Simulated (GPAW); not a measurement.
The system is GaGe3.

```
Ge Ga
1.0
     5.98504    0.00000    0.00000
    -2.99252    5.18319    0.00000
     0.00000    0.00000    5.03495
Ge Ga
6 2
Direct
  0.16356 0.32712 0.25000
  0.16356 0.83644 0.25000
  0.67288 0.83644 0.25000
  0.83644 0.67288 0.75000
  0.83644 0.16356 0.75000
  0.32712 0.16356 0.75000
  0.33333 0.66667 0.75000
  0.66667 0.33333 0.25000
```

The cell comes from a database or a generator and needn't be the stable form of this composition.

```yaml
Program: GPAW 26.7.0
Task: relaxation of cell and atoms
Functional: PBEsol
Dispersion: D3(BJ)+ATM
Potentials_or_basis: PAW data sets generated in the run's folder for this functional
Cutoff: 600 eV
Basis: pw
k_mesh: 4 × 4 × 4
Occupations: fermi-dirac, width 0.05 eV
Spin: no spin polarisation
```

At the start: pressure -6.7 GPa; volume 19.52 Å³/atom.

**Question.** How do energy, volume and symmetry change on relaxing?

**Answer.** Over 9 steps the energy falls by 51.4 meV/atom and the volume is 17.43 Å³/atom (-10.7 %); space group P6_3/mmc (No. 194, to 0.05 Å).

The path:
```
step  energy change (eV)  largest force (eV/Å)  pressure (GPa)  volume (Å³)
   1              0.0000                0.1223           -6.73       156.19
   2             -0.0297                0.1209           -6.54       155.51
   3             -0.3652                0.0375           -2.74       144.71
   4             -0.4051                0.0866            0.70       138.30
   5             -0.4106                0.0456           -0.17       139.75
   6             -0.4107                0.0424           -0.12       139.66
   7             -0.4112                0.0067            0.07       139.32
   8             -0.4113                0.0016            0.04       139.37
   9             -0.4113                0.0040            0.01       139.42
```

Final structure:
```
Ge Ga
1.0
     5.75074    0.00000    0.00000
    -2.87537    4.98029    0.00000
     0.00000    0.00000    4.86789
Ge Ga
6 2
Direct
  0.16722 0.33444 0.25000
  0.16722 0.83278 0.25000
  0.66556 0.83278 0.25000
  0.83278 0.66556 0.75000
  0.83278 0.16722 0.75000
  0.33444 0.16722 0.75000
  0.33333 0.66667 0.75000
  0.66667 0.33333 0.25000
```

Caveat: the real-space grid changes only in steps as the cell moves; pairwise dispersion overbinds metals, which lowers pressure and volume.

Timing: the GPAW run behind this (8 atoms in its input) took 4.6 min (wall time) on one thread of Arm Neoverse V2. The host was shared, so the time is rough.
